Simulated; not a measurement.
# F2H4O2Si2: single points with varied inputs

How do the results and run time of F2H4O2Si2 respond when the settings are drawn wide?

Computed with an electronic-structure code, Gaussian basis. Level: the settings change from run to run.

## (1) The geometry

An earlier PBE0-D4 in a triple-zeta def2 set relaxation fixed the geometry.

SMILES `O[SiH](F)O[SiH2]F`, 10 atoms, charge 0, spin multiplicity 1.

Atoms are counted from 1 here; the program's logs count them from 0.

Bond lengths: O1–Si2 1.618 Å, O1–H7 0.958 Å, Si2–F3 1.591 Å, Si2–O4 1.622 Å, Si2–H8 1.465 Å, O4–Si5 1.622 Å, Si5–F6 1.592 Å, Si5–H9 1.478 Å, Si5–H10 1.476 Å. Angles: Si2–O1–H7 120.2°, O1–Si2–F3 110.6°, O1–Si2–O4 111.0°, O1–Si2–H8 107.6°, F3–Si2–O4 106.8°, F3–Si2–H8 109.0°, O4–Si2–H8 111.9°, Si2–O4–Si5 150.9°, O4–Si5–F6 109.2°, O4–Si5–H9 110.4°, O4–Si5–H10 108.4°, F6–Si5–H9 107.6°, F6–Si5–H10 107.9°, H9–Si5–H10 113.3°.

## (2) CAM-B3LYP/aug-cc-pVDZ

This run has D3(BJ) with three-body dispersion, the search for lower states set to light.

Contents of in.yaml:

```yaml
crystal:
  periodic: [false, false, false]
  atoms:
    - {symbol: O, position_ang: [-1.492679, -1.073703, 1.742245]}
    - {symbol: Si, position_ang: [-0.408352, 0.033144, 1.274941]}
    - {symbol: F, position_ang: [-1.082512, 1.471553, 1.182658]}
    - {symbol: O, position_ang: [0.171587, -0.308089, -0.200846]}
    - {symbol: Si, position_ang: [0.907289, 0.142929, -1.574201]}
    - {symbol: F, position_ang: [2.305510, 0.818707, -1.221931]}
    - {symbol: H, position_ang: [-2.239327, -1.284748, 1.180220]}
    - {symbol: H, position_ang: [0.653041, 0.066862, 2.284292]}
    - {symbol: H, position_ang: [0.092639, 1.148435, -2.287459]}
    - {symbol: H, position_ang: [1.175903, -1.066288, -2.376819]}
basis:
  gaussian: {orbitals: aug-cc-pVDZ}
hamiltonian: {xc: {name: CAM-B3LYP}, dispersion: d3bjatm}
scf: {lower_state_search: light}
output: {forces: true}
```

The run is started by

```sh
dft run in.yaml --threads 4 --pin off --events-out ev --progress --plain --max-ram 10444MiB
```

The program printed (excerpt; [...] marks lines left out):

```text
Functional definition: CAM-B3LYP
  name "CAM-B3LYP"
  cite "Yanai, Tew & Handy, Chem. Phys. Lett. 393, 51 (2004) doi:10.1016/j.cplett.2004.06.011"
  cite "Iikura, Tsuneda, Yanai & Hirao, J. Chem. Phys. 115, 3540 (2001) doi:10.1063/1.1383587"
  cite "Becke, Phys. Rev. A 38, 3098 (1988) doi:10.1103/PhysRevA.38.3098"
  cite "Lee, Yang & Parr, Phys. Rev. B 37, 785 (1988) doi:10.1103/PhysRevB.37.785"
  cite "Vosko, Wilk & Nusair, Can. J. Phys. 58, 1200 (1980) doi:10.1139/p80-159"
[...]
  # Exact exchange under (alpha + beta erf(omega r))/r, Becke's under what is left of 1/r.
[...]
1748 factors; integrals over basis functions are off by at most 7.1e-4 eV
653 factors; integrals over basis functions are off by at most 9.2e-6 eV
[...]
mean field -25353.86416054 eV, -931.7373224334 hartree, gradient 6.3e-5 eV, S^2 0.000000; 0 other end points of the search recorded, 0 dependent functions left out
[...]
reference -25353.86434549 eV, -931.7373292302 hartree; 33, 33 occupied and 149, 149 virtual orbitals, 1748 factors
Total energy: -25354.03292952 eV, -931.7435245791 hartree
Atom 0 at    -1.492679    -1.073703     1.742245 Å, force    -0.736604    -0.788812     0.398682 eV/Å
Atom 1 at    -0.408352     0.033144     1.274941 Å, force     1.108668    -0.252712     0.816969 eV/Å
Atom 2 at    -1.082512     1.471553     1.182658 Å, force    -0.660553     1.339999    -0.116361 eV/Å
Atom 3 at     0.171587    -0.308089    -0.200846 Å, force    -0.197336    -0.631613     0.035420 eV/Å
Atom 4 at     0.907289     0.142929    -1.574201 Å, force    -0.812151    -0.282006    -1.449118 eV/Å
Atom 5 at     2.305510     0.818707    -1.221931 Å, force     1.382998     0.661298     0.386460 eV/Å
Atom 6 at    -2.239327    -1.284748     1.180220 Å, force    -0.139943    -0.055323    -0.081588 eV/Å
Atom 7 at     0.653041     0.066862     2.284292 Å, force     0.063144     0.012286     0.070032 eV/Å
Atom 8 at     0.092639     1.148435    -2.287459 Å, force    -0.037738     0.071007    -0.032795 eV/Å
Atom 9 at     1.175903    -1.066288    -2.376819 Å, force     0.029515    -0.074123    -0.027700 eV/Å
Dipole moment:    -0.265124    -0.270768    -0.256891 e Å
```

Run time: 4.1 s. Hardware: 4 threads of AMD EPYC 7B13, shared host; peak memory 0.75 GiB.

Largest force 1.685 eV/Å, dipole 2.20 D.

## (3) MP2/def2-mTZVP

This run has atoms shaken by 0.08 Å, high accuracy.

Contents of in.yaml:

```yaml
crystal:
  periodic: [false, false, false]
  atoms:
    - {symbol: O, position_ang: [-1.484729, -1.216161, 1.727084]}
    - {symbol: Si, position_ang: [-0.093659, 0.041853, 1.216872]}
    - {symbol: F, position_ang: [-1.043209, 1.439905, 1.143584]}
    - {symbol: O, position_ang: [0.157752, -0.386135, -0.272713]}
    - {symbol: Si, position_ang: [0.782644, 0.052284, -1.682064]}
    - {symbol: F, position_ang: [2.346937, 0.947466, -1.329566]}
    - {symbol: H, position_ang: [-2.253394, -1.382941, 1.155765]}
    - {symbol: H, position_ang: [0.588883, 0.088112, 2.316090]}
    - {symbol: H, position_ang: [-0.013214, 1.238225, -2.281741]}
    - {symbol: H, position_ang: [1.213485, -1.001443, -2.388630]}
basis:
  gaussian: {orbitals: def2-mTZVP}
hamiltonian: {xc: {name: HF}}
correlation: {method: mp2}
accuracy: high
```

The command is unchanged.

The program printed:

```text
Functional definition: HF
  name "HF"
  cite "Fock, Z. Phys. 61, 126 (1930) doi:10.1007/BF01340294"
  parent pbe
  exchange = exact_x
  correlation = 0
2768 factors; integrals over basis functions are off by at most 1.5e-8 eV
mean field evaluation 1: about -25275.8708 eV, gradient 6.1e1 eV
mean field evaluation 2: about -25275.9296 eV, gradient 6.2e1 eV
mean field evaluation 4: about -25282.6689 eV, gradient 3.4e0 eV
mean field evaluation 8: about -25282.7212 eV, gradient 3.6e-1 eV
mean field evaluation 16: about -25282.7216 eV, gradient 2.1e-8 eV
mean field -25282.72160116 eV, -929.1228815985 hartree, gradient 2.1e-8 eV, S^2 0.000000; 0 other end points of the search recorded, 0 dependent functions left out
14 core orbitals not correlated: weight in the atoms' cores, before any rotation towards them, 1.000 or more for the frozen orbitals, at most 0.000 for the correlated occupied ones
reference -25282.72160116 eV, -929.1228815985 hartree; 19, 19 occupied and 109, 109 virtual orbitals, 2768 factors
second order -26.36472013 eV of doubles, -0.00000000 eV of singles
Total energy: -25309.08632129 eV, -930.0917671927 hartree
```

It took 2.9 s on 4 threads of AMD EPYC 7B13, shared host; peak memory 0.62 GiB.

## (4) revPBE/def2-TZVP

Options: coordinates scaled by 0.96, D4 dispersion, relativity set to scalar.

Contents of in.yaml:

```yaml
crystal:
  periodic: [false, false, false]
  atoms:
    - {symbol: O, position_ang: [-1.432972, -1.030755, 1.672555]}
    - {symbol: Si, position_ang: [-0.392018, 0.031818, 1.223944]}
    - {symbol: F, position_ang: [-1.039212, 1.412691, 1.135351]}
    - {symbol: O, position_ang: [0.164723, -0.295766, -0.192812]}
    - {symbol: Si, position_ang: [0.870997, 0.137211, -1.511233]}
    - {symbol: F, position_ang: [2.213290, 0.785959, -1.173054]}
    - {symbol: H, position_ang: [-2.149754, -1.233358, 1.133011]}
    - {symbol: H, position_ang: [0.626920, 0.064187, 2.192920]}
    - {symbol: H, position_ang: [0.088934, 1.102498, -2.195960]}
    - {symbol: H, position_ang: [1.128867, -1.023636, -2.281747]}
basis:
  gaussian: {orbitals: def2-TZVP}
hamiltonian: {xc: {name: revPBE}, dispersion: d4, pseudopotentials: {relativity: scalar}}
output: {forces: true}
```

Same command.

The program printed (excerpt; [...] marks lines left out):

```text
Functional definition: revPBE
  name "revPBE"
  cite "Zhang & Yang, Phys. Rev. Lett. 80, 890 (1998) doi:10.1103/PhysRevLett.80.890"
  cite "Perdew, Burke & Ernzerhof, Phys. Rev. Lett. 77, 3865 (1996) doi:10.1103/PhysRevLett.77.3865"
[...]
1294 factors; their error is unknown
[...]
mean field -25389.66840284 eV, -933.0531040690 hartree, gradient 6.0e-5 eV, S^2 0.000000; 0 other end points of the search recorded, 0 dependent functions left out
[...]
reference -25389.66845861 eV, -933.0531061186 hartree; 33, 33 occupied and 189, 189 virtual orbitals, 1294 factors
Total energy: -25390.34073750 eV, -933.0778119119 hartree
Relativity: scalar
Atom 0 at    -1.432972    -1.030755     1.672555 Å, force    -0.241740    -1.787297     2.556394 eV/Å
Atom 1 at    -0.392018     0.031818     1.223944 Å, force     1.430204    -0.142680     1.457942 eV/Å
Atom 2 at    -1.039212     1.412691     1.135351 Å, force    -1.513812     3.385142    -0.154752 eV/Å
Atom 3 at     0.164723    -0.295766    -0.192812 Å, force    -0.244857    -1.614204    -0.310511 eV/Å
Atom 4 at     0.870997     0.137211    -1.511233 Å, force    -0.871607    -0.408966    -2.189876 eV/Å
Atom 5 at     2.213290     0.785959    -1.173054 Å, force     3.201003     1.556602     0.738750 eV/Å
Atom 6 at    -2.149754    -1.233358     1.133011 Å, force    -2.290389    -0.784435    -1.517591 eV/Å
Atom 7 at     0.626920     0.064187     2.192920 Å, force     1.142297     0.027522     1.055898 eV/Å
Atom 8 at     0.088934     1.102498    -2.195960 Å, force    -0.845239     0.974011    -0.758540 eV/Å
Atom 9 at     1.128867    -1.023636    -2.281747 Å, force     0.234140    -1.205695    -0.877713 eV/Å
Dipole moment:    -0.275844    -0.223546    -0.206559 e Å
```

Run time: 2.1 s. Hardware: 4 threads of AMD EPYC 7B13, shared host.

Largest force 3.711 eV/Å, dipole 1.97 D.

## (5) r2SCAN0/def2-SVP

This run has D3(BJ) dispersion.

Contents of in.yaml:

```yaml
crystal:
  periodic: [false, false, false]
  atoms:
    - {symbol: O, position_ang: [-1.492679, -1.073703, 1.742245]}
    - {symbol: Si, position_ang: [-0.408352, 0.033144, 1.274941]}
    - {symbol: F, position_ang: [-1.082512, 1.471553, 1.182658]}
    - {symbol: O, position_ang: [0.171587, -0.308089, -0.200846]}
    - {symbol: Si, position_ang: [0.907289, 0.142929, -1.574201]}
    - {symbol: F, position_ang: [2.305510, 0.818707, -1.221931]}
    - {symbol: H, position_ang: [-2.239327, -1.284748, 1.180220]}
    - {symbol: H, position_ang: [0.653041, 0.066862, 2.284292]}
    - {symbol: H, position_ang: [0.092639, 1.148435, -2.287459]}
    - {symbol: H, position_ang: [1.175903, -1.066288, -2.376819]}
basis:
  gaussian: {orbitals: def2-SVP}
hamiltonian: {xc: {name: r2SCAN0}, dispersion: d3bj}
output: {forces: true}
```

The command is unchanged.

The program printed (excerpt; [...] marks lines left out):

```text
Warning: the engine holds no damping parameters fitted to this dispersion correction and functional, so the run takes those fitted to r2scan0 beside the three-body term, which d3bj leaves out (hamiltonian.dispersion, under Limitations)
Functional definition: r2SCAN0
  name "r2SCAN0"
  cite "Bursch, Neugebauer, Ehlert & Grimme, J. Chem. Phys. 156, 134105 (2022) doi:10.1063/5.0086040"
  cite "Furness, Kaplan, Ning, Perdew & Sun, J. Phys. Chem. Lett. 11, 8208 (2020) doi:10.1021/acs.jpclett.0c02405"
  cite "Furness, Kaplan, Ning, Perdew & Sun, J. Phys. Chem. Lett. 11, 9248 (2020) doi:10.1021/acs.jpclett.0c03077"
  parent r2scan
[...]
1047 factors; integrals over basis functions are off by at most 1.0e-3 eV
[...]
mean field -25335.49118145 eV, -931.0621279055 hartree, gradient 4.3e-5 eV, S^2 0.000000; 0 other end points of the search recorded, 0 dependent functions left out
[...]
reference -25335.49118977 eV, -931.0621282113 hartree; 33, 33 occupied and 79, 79 virtual orbitals, 1047 factors
Total energy: -25335.55809813 eV, -931.0645870481 hartree
Atom 0 at    -1.492679    -1.073703     1.742245 Å, force    -0.344281    -0.236653     0.009225 eV/Å
Atom 1 at    -0.408352     0.033144     1.274941 Å, force     0.447551    -0.329467     0.621920 eV/Å
Atom 2 at    -1.082512     1.471553     1.182658 Å, force    -0.305253     0.620912    -0.091705 eV/Å
Atom 3 at     0.171587    -0.308089    -0.200846 Å, force    -0.075459    -0.190335    -0.038640 eV/Å
Atom 4 at     0.907289     0.142929    -1.574201 Å, force    -0.334754    -0.184381    -0.695045 eV/Å
Atom 5 at     2.305510     0.818707    -1.221931 Å, force     0.596243     0.299004     0.180625 eV/Å
Atom 6 at    -2.239327    -1.284748     1.180220 Å, force     0.055981    -0.000286     0.056354 eV/Å
Atom 7 at     0.653041     0.066862     2.284292 Å, force    -0.027937     0.011238    -0.043513 eV/Å
Atom 8 at     0.092639     1.148435    -2.287459 Å, force     0.005165    -0.022740     0.002092 eV/Å
Atom 9 at     1.175903    -1.066288    -2.376819 Å, force    -0.017256     0.032708    -0.001313 eV/Å
Dipole moment:    -0.303766    -0.263727    -0.263594 e Å
```

Run time: 2.1 s. Hardware: 4 threads of AMD EPYC 7B13, shared host.

Largest force 0.834 eV/Å, dipole 2.31 D.

(Part 1 of 2 ends here.)
